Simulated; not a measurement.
# CaSe: elastic constants

Aim: the elastic tensor from the stress of slightly strained cells, and the moduli that follow. Runs: cell and atoms relaxed (PAW); elastic constants (PAW); in-plane strain -0.02, out-of-plane length and atoms relaxed (PAW); in-plane strain -0.01, out-of-plane length and atoms relaxed (PAW); in-plane strain -0.005, out-of-plane length and atoms relaxed (PAW); in-plane strain +0.005, out-of-plane length and atoms relaxed (PAW); in-plane strain +0.01, out-of-plane length and atoms relaxed (PAW); in-plane strain +0.02, out-of-plane length and atoms relaxed (PAW).

The COD entry's cell or inner coordinates are ideal or old and differ from later refinements, so a difference from it is no clean test against experiment.

Program: an electronic-structure code. Level of theory: DFT PBEsol, frozen-core PAW, scalar-relativistic unless said. These are calculated values, not measurements.

## (1) The structure to begin with

It takes space group Fm-3m (No. 225, cubic). The conventional cell has a = 5.912 Å, b = 5.912 Å, c = 5.912 Å, α = 90.00°, β = 90.00°, γ = 90.00°. Around Ca (site symmetry m-3m) lie 6 Se at 2.96 Å. Se (site symmetry m-3m) is surrounded by 6 Ca at 2.96 Å.

Structure file:

```cif
data_structure
_symmetry_space_group_name_H-M 'Fm-3m'
_symmetry_Int_Tables_number 225
_cell_length_a 5.9120
_cell_length_b 5.9120
_cell_length_c 5.9120
_cell_angle_alpha 90.000
_cell_angle_beta 90.000
_cell_angle_gamma 90.000
_cell_volume 206.63
loop_
_atom_site_label
_atom_site_type_symbol
_atom_site_symmetry_multiplicity
_atom_site_Wyckoff_symbol
_atom_site_fract_x
_atom_site_fract_y
_atom_site_fract_z
_atom_site_occupancy
Ca1 Ca 4 a 0.00000 0.00000 0.00000 1
Se1 Se 4 b 0.00000 0.50000 0.00000 1
```

Cartesian axes are those of the input's lattice vectors. The structure goes back to a database entry.

## (2) Cell and atoms relaxed, PAW

Input file input.yaml:

```yaml
crystal:
  lattice:
    - [2.956, 2.956, 0.0]
    - [-2.956, 2.956, 0.0]
    - [0.0, 2.956, 2.956]
  atoms:
    - { symbol: Ca, position: [0.0, 0.0, 0.0] }
    - { symbol: Se, position: [0.5, 0.5, 0.0] }
kpoints:
  mp_grid: { grid: [12, 12, 12] }
scf:
  occupations: { method: fermi_dirac, width: 0.08 }
hamiltonian:
  xc: pbesol
  pseudopotentials: { kind: paw }
relax:
  f_tol: 0.002
  max_steps: 80
  cell: {}
output:
  forces: true
  stress: true
```

Command:

```console
$ dft run input.yaml --threads 1 --pin off --max-ram 3072MiB --backend cpu --events-out ev --progress --plain --runs-dir out
```

Standard output:

```text
Engine: dft
Pseudopotentials: kind: paw
Pseudopotential: Ca, paw, valence charge 10, recommended cutoff 420 eV (normal), Ca.paw
Pseudopotential: Se, paw, valence charge 16, recommended cutoff 420 eV (normal), Se.paw
Functional definition: PBEsol
  exchange = pbesol_x
  correlation = pbesol_c
Crystal: 2 atoms, lattice volume = 51.659 Å³
Basis set: ecut = 420 eV, 965 PW (Γ), exchange–correlation on 60×60×60 points (8 copies of the dense FFT grid, shifted against one another)
Bands: 17, of which v1, the nominal top of the filled ones, is band 13 counted from 1 (12 counted from 0)
Symmetry: 48 space group operations
Space group: Fm-3m (ITA 225), of the structure as read, at distance tolerance 3.7e-5 Å
k-points: 72 of 1728
Non-local potential: Ca, projectors of the file, l = 0: 3, l = 1: 2, l = 2: 2
Non-local potential: Se, projectors of the file, l = 0: 2, l = 1: 2, l = 2: 3, l = 3: 1
PAW form: soft (Blöchl's): semilocal exchange-correlation on the pseudo side does not see the compensation charge
PAW frozen core: Ca, regenerated for the run's functional, and the local potential with it (the file was generated under x = pbe(κ = 0.804, μ = 0.2195149727645171), c = pbe(β = 0.06672455060314922))
PAW frozen core: Se, regenerated for the run's functional, and the local potential with it (the file was generated under x = pbe(κ = 0.804, μ = 0.2195149727645171), c = pbe(β = 0.06672455060314922))
PAW one-centre angular grid: Ca, 110 points (default); XC on 64 Gauss nodes
PAW one-centre angular grid: Se, 590 points (default); XC on 64 Gauss nodes
Initial density: superposition of atomic densities (neutral atoms: chi_scale 0, normalization atom), corrected by the library's trained network
Initial wavefunctions: pseudopotential atomic-orbital guess
Functional: x = pbesol(κ = 0.804, μ = 0.12345679012345678), c = pbesol(β = 0.046)
SCF iter   1: F=—  HF=-7222.038008 eV  |F-HF|=—  |Δ(HF+E_count)|=         —  Δρ=2.82e-3  dr2=5.55e-3  ethr=1.77e-3  ⟨swp⟩=6.6  Hψ=7038  notcnv=0
preconditioner: auto → none  [insulator: Δε(μ)=1.895 eV  Ē_g=8.868 eV  σ=0.080 eV  W_gap=1.00  n_scr=14 (ndim 8)  ℏωp=14.6 eV  f_vac=0.000  D(μ)=0.00/eV (n_scr^D=0)  ε∞_Penn≈3.7]
SCF iter   2: F=—  HF=-7222.036020 eV  |F-HF|=—  |Δ(HF+E_count)|=   1.99e-3  Δρ=1.01e-3  dr2=3.39e-4  ethr=2.14e-5  ⟨swp⟩=2.1  Hψ=2212  notcnv=0
SCF iter   3: F=—  HF=-7222.036049 eV  |F-HF|=—  |Δ(HF+E_count)|=   2.88e-5  Δρ=3.63e-4  dr2=3.95e-5  ethr=1.31e-6  ⟨swp⟩=2.6  Hψ=2033  notcnv=0
SCF iter   4: F=—  HF=-7222.036061 eV  |F-HF|=—  |Δ(HF+E_count)|=   1.20e-5  Δρ=7.99e-5  dr2=2.33e-6  ethr=1.52e-7  ⟨swp⟩=2.0  Hψ=1462  notcnv=0
SCF iter   5: F=—  HF=-7222.036061 eV  |F-HF|=—  |Δ(HF+E_count)|=   1.04e-7  Δρ=1.18e-5  dr2=1.26e-7  ethr=8.95e-9  ⟨swp⟩=2.4  Hψ=2116  notcnv=0
SCF iter   6: F=-7222.036061 eV  HF=-7222.036061 eV  |F-HF|=8.99e-10  |Δ(HF+E_count)|=   3.15e-8  Δρ=2.90e-6  dr2=2.55e-9  ethr=3.85e-10  ⟨swp⟩=4.0  Hψ=3553  notcnv=0
SCF 1 converged in 6 iterations: F = -7222.036061 eV  dr2 = 2.55e-9
relax step   1: F+E_penalty+E_count = -7222.03606059 eV  Δ(F+E_penalty+E_count) = +0.000e0 eV  max|allowed force component| = 1.512e-30 eV/Å  Δτ_max = 0.0000 Å  P = -1.105 GPa  Ω = 51.659 Å³  (6 SCF iters, dr2 threshold 1.00e-7 eV, accepted)
Crystal: 2 atoms, lattice volume = 50.113 Å³
Basis set: ecut = 420 eV, 941 PW (Γ), exchange–correlation on 60×60×60 points (8 copies of the dense FFT grid, shifted against one another)
Initial density: handed on by an earlier stage of this run
Initial wavefunctions: those handed on with the density
iter 1 solved again at ethr=1.10e-5 eV; its pass at ethr=3.10e-3 eV (dr2=2.86e-3 eV) is discarded
SCF iter   1: F=—  HF=-7222.040656 eV  |F-HF|=—  |Δ(HF+E_count)|=         —  Δρ=1.63e-3  dr2=2.85e-3  ethr=1.10e-5  ⟨swp⟩=1.0  Hψ=7440  notcnv=0
preconditioner: auto → none  [insulator: Δε(μ)=1.810 eV  Ē_g=8.959 eV  σ=0.080 eV  W_gap=1.00  n_scr=14 (ndim 8)  ℏωp=14.8 eV  f_vac=0.000  D(μ)=0.00/eV (n_scr^D=0)  ε∞_Penn≈3.7]
SCF iter   2: F=—  HF=-7222.039635 eV  |F-HF|=—  |Δ(HF+E_count)|=   1.02e-3  Δρ=7.04e-4  dr2=2.44e-4  ethr=1.10e-5  ⟨swp⟩=2.0  Hψ=2000  notcnv=0
SCF iter   3: F=—  HF=-7222.039573 eV  |F-HF|=—  |Δ(HF+E_count)|=   6.19e-5  Δρ=2.97e-4  dr2=3.74e-5  ethr=9.39e-7  ⟨swp⟩=2.4  Hψ=2041  notcnv=0
SCF iter   4: F=—  HF=-7222.039571 eV  |F-HF|=—  |Δ(HF+E_count)|=   2.13e-6  Δρ=4.69e-5  dr2=1.32e-6  ethr=1.44e-7  ⟨swp⟩=1.9  Hψ=1685  notcnv=0
SCF iter   5: F=-7222.039571 eV  HF=-7222.039571 eV  |F-HF|=1.75e-8  |Δ(HF+E_count)|=   9.09e-8  Δρ=1.00e-5  dr2=1.83e-8  ethr=7.69e-10  ⟨swp⟩=4.0  Hψ=4285  notcnv=0
SCF 2 converged in 5 iterations: F = -7222.039571 eV  dr2 = 1.83e-8
relax step   2: F+E_penalty+E_count = -7222.03957071 eV  Δ(F+E_penalty+E_count) = -3.510e-3 eV  max|allowed force component| = 1.413e-30 eV/Å  Δτ_max = 0.0000 Å  P = +0.431 GPa  Ω = 50.113 Å³  energy of the carried Pulay correction = +6.281e-5 eV  (5 SCF iters, dr2 threshold 2.00e-7 eV, accepted)
Crystal: 2 atoms, lattice volume = 50.537 Å³
iter 1 solved again at ethr=9.21e-7 eV; its pass at ethr=3.10e-3 eV (dr2=2.40e-4 eV) is discarded
SCF iter   1: F=—  HF=-7222.040187 eV  |F-HF|=—  |Δ(HF+E_count)|=         —  Δρ=4.50e-4  dr2=2.22e-4  ethr=9.21e-7  ⟨swp⟩=2.0  Hψ=7147  notcnv=0
preconditioner: auto → none  [insulator: Δε(μ)=1.894 eV  Ē_g=8.996 eV  σ=0.080 eV  W_gap=1.00  n_scr=14 (ndim 8)  ℏωp=14.8 eV  f_vac=0.000  D(μ)=0.00/eV (n_scr^D=0)  ε∞_Penn≈3.7]
SCF iter   2: F=—  HF=-7222.040106 eV  |F-HF|=—  |Δ(HF+E_count)|=   8.07e-5  Δρ=1.94e-4  dr2=1.87e-5  ethr=8.54e-7  ⟨swp⟩=2.0  Hψ=1714  notcnv=0
SCF iter   3: F=—  HF=-7222.040100 eV  |F-HF|=—  |Δ(HF+E_count)|=   5.69e-6  Δρ=8.30e-5  dr2=2.93e-6  ethr=7.19e-8  ⟨swp⟩=2.2  Hψ=2071  notcnv=0
SCF iter   4: F=-7222.040100 eV  HF=-7222.040100 eV  |F-HF|=5.49e-8  |Δ(HF+E_count)|=   1.22e-7  Δρ=1.34e-5  dr2=1.10e-7  ethr=7.69e-10  ⟨swp⟩=2.9  Hψ=4615  notcnv=0
SCF 3 converged in 4 iterations: F = -7222.040100 eV  dr2 = 1.10e-7
relax step   3: F+E_penalty+E_count = -7222.04010031 eV  Δ(F+E_penalty+E_count) = -5.296e-4 eV  max|allowed force component| = 1.594e-30 eV/Å  Δτ_max = 0.0000 Å  P = -0.015 GPa  Ω = 50.537 Å³  energy of the carried Pulay correction = +4.537e-5 eV  (4 SCF iters, dr2 threshold 2.00e-7 eV, accepted)
Initial wavefunctions: pseudopotential atomic-orbital guess (no wavefunctions were taken with the density)
iter 1 solved again at ethr=3.47e-7 eV; its pass at ethr=3.10e-3 eV (dr2=9.02e-5 eV) is discarded
SCF iter   1: F=—  HF=-7222.040053 eV  |F-HF|=—  |Δ(HF+E_count)|=         —  Δρ=1.48e-5  dr2=1.19e-7  ethr=3.47e-7  ⟨swp⟩=2.4  Hψ=9735  notcnv=0
preconditioner: auto → none  [insulator: Δε(μ)=1.880 eV  Ē_g=8.980 eV  σ=0.080 eV  W_gap=1.00  n_scr=14 (ndim 8)  ℏωp=14.8 eV  f_vac=0.000  D(μ)=0.00/eV (n_scr^D=0)  ε∞_Penn≈3.7]
SCF iter   2: F=—  HF=-7222.040053 eV  |F-HF|=—  |Δ(HF+E_count)|=   8.40e-8  Δρ=6.90e-6  dr2=1.90e-8  ethr=4.59e-10  ⟨swp⟩=2.2  Hψ=2050  notcnv=0
SCF iter   3: F=—  HF=-7222.040053 eV  |F-HF|=—  |Δ(HF+E_count)|=   1.47e-8  Δρ=2.89e-6  dr2=5.67e-9  ethr=7.30e-11  ⟨swp⟩=2.6  Hψ=2150  notcnv=0
SCF iter   4: F=—  HF=-7222.040053 eV  |F-HF|=—  |Δ(HF+E_count)|=  1.97e-10  Δρ=4.56e-7  dr2=3.70e-11  ethr=2.18e-11  ⟨swp⟩=3.0  Hψ=2160  notcnv=0
SCF iter   5: F=-7222.040053 eV  HF=-7222.040053 eV  |F-HF|=0.00e0  |Δ(HF+E_count)|=  4.64e-11  Δρ=1.35e-7  dr2=3.22e-12  ethr=1.00e-12  ⟨swp⟩=5.0  Hψ=4672  notcnv=0
SCF 4 converged in 5 iterations: F = -7222.040053 eV  dr2 = 3.22e-12
relax step   4: F+E_penalty+E_count = -7222.04005315 eV  Δ(F+E_penalty+E_count) = +4.716e-5 eV  max|allowed force component| = 5.916e-31 eV/Å  Δτ_max = 0.0000 Å  P = -0.015 GPa  Ω = 50.537 Å³  stress off target by 1.50e-2 GPa  SCF on the basis re-selected at this cell (its energy is not comparable with the rows above)  (5 SCF iters)
basis re-selected at this cell: Δ(F+E_penalty+E_count) = +4.716e-5 eV, ΔP = +0.000 GPa vs the last step (what re-selecting the basis moved, of the pressure what is left beyond the Pulay correction that the steps carried, after the strain that the cell walked since its last selection, with what the two solves' SCF thresholds leave and, on support functions, any second-order correction that the steps lacked; it is no measure of the basis error at this ecutwfc). This SCF's stress stands 1.50e-2 GPa from its target on what of the cell is left free (relax.cell.stress_tol is 5.00e-2 GPa) and its largest allowed force component is 5.92e-31 eV/Å (relax.f_tol is 2.00e-3 eV/Å): within both
SCF converged after 5 iterations
Free energy (F): -7222.040053 eV
Harris-Foulkes:  -7222.040053 eV  (|F-HF|=0.00e0)
Internal energy: -7222.040053 eV  (E = F + TS)
E sigma→0 (E₀):  -7222.040053 eV
Entropy (-TS):   -0.000000 eV (-0.000 meV/atom)
Fermi energy:    8.203223 eV
--- Per-component energies (eV) ---
  E_band       = -506.478105
  E_kinetic    = 398.667742
  E_local      = -3175.887866  (includes V_loc(G=0)·N_el)
  E_nonlocal   = -529.167189
  E_hartree    = 1458.114090
  E_xc         = -240.755725
  E_vxc        = -270.543206  (∫ρ·V_xc dr)
  E_paw        = -2703.987443  (= ΣΔE_a)
  E_vpaw       = 154.224862  (= ΣTr[D̂ρ^β])
  E_aug_tail   = -0.000613  (compensation charges beyond the density's cutoff)
  E_ewald      = -2430.150294
  E_core_change = 1.127245  (= ΣΔE_core)
  E_smearing   = -0.000000  (= −TS)
  E_closure    = -0.000000  (closes the sum)
  Σ components = -7222.040053   (vs F -7222.040053, Δ=0.00e0)
--- Forces (eV/Å), atoms counted from 1 ---
  atom   1  Ca    -0.00000000    -0.00000000     0.00000000
  atom   2  Se     0.00000000     0.00000000    -0.00000000
  max |Σ_I F_I| component: 9.20e-31 eV/Å
--- Stress (GPa, compression-positive) ---
       -0.014961      -0.000000       0.000000
       -0.000000      -0.014961       0.000000
        0.000000       0.000000      -0.014961
  P = ⅓ Tr σ = -0.0150 GPa (-0.150 kbar)
--- Relaxed structure (3 steps of the walk, 3 accepted, 1 SCFs on fresh bases) ---
  F+E_penalty+E_count = -7222.04005315 eV   max|allowed force component| = 5.916e-31 eV/Å   (the final SCF, on the basis selected at the relaxed cell)
  cell:  # Å, volume = 50.5371 Å³
    - [2.9344505834001153, 2.9344505834001153, -7.133520846053826e-34]
    - [-2.9344505834001153, 2.9344505834001153, -7.133520846053826e-34]
    - [-6.496599341941878e-34, 2.9344505834001153, 2.9344505834001153]
  atoms:
    - { symbol: Ca, position: [7.465476075586334e-36, -4.750757502648074e-36, 2.314708273963471e-49] }
    - { symbol: Se, position: [0.5, 0.5, -2.565854121688508e-49] }
```

It took 8.1 s on 1 thread of Intel Xeon Platinum 8488C (Sapphire Rapids), shared host; peak memory 0.41 GiB.

The steps of the relaxation:

```tsv
step	energy from step 1 (eV/cell)	largest force component (eV/Å)	pressure (GPa)	volume (Å³)
1	0.0000	0.0000	-1.11	51.66
2	-0.0035	0.0000	0.43	50.11
3	-0.0040	0.0000	-0.02	50.54
4	-0.0040	0.0000	-0.01	50.54
```

Step 1 is the start. Step 4 repeats the geometry before on a plane-wave basis chosen anew for that cell, so the energy can jump there without any move; the table keeps such jumps.

| input's cell | before | after | change |
| --- | --- | --- | --- |
| a (Å) | 4.180 | 4.150 | -0.7 % |
| b (Å) | 4.180 | 4.150 | -0.7 % |
| c (Å) | 4.180 | 4.150 | -0.7 % |
| volume (Å³/atom) | 25.83 | 25.27 | -2.2 % |

(Continued in part 2 of 4.)
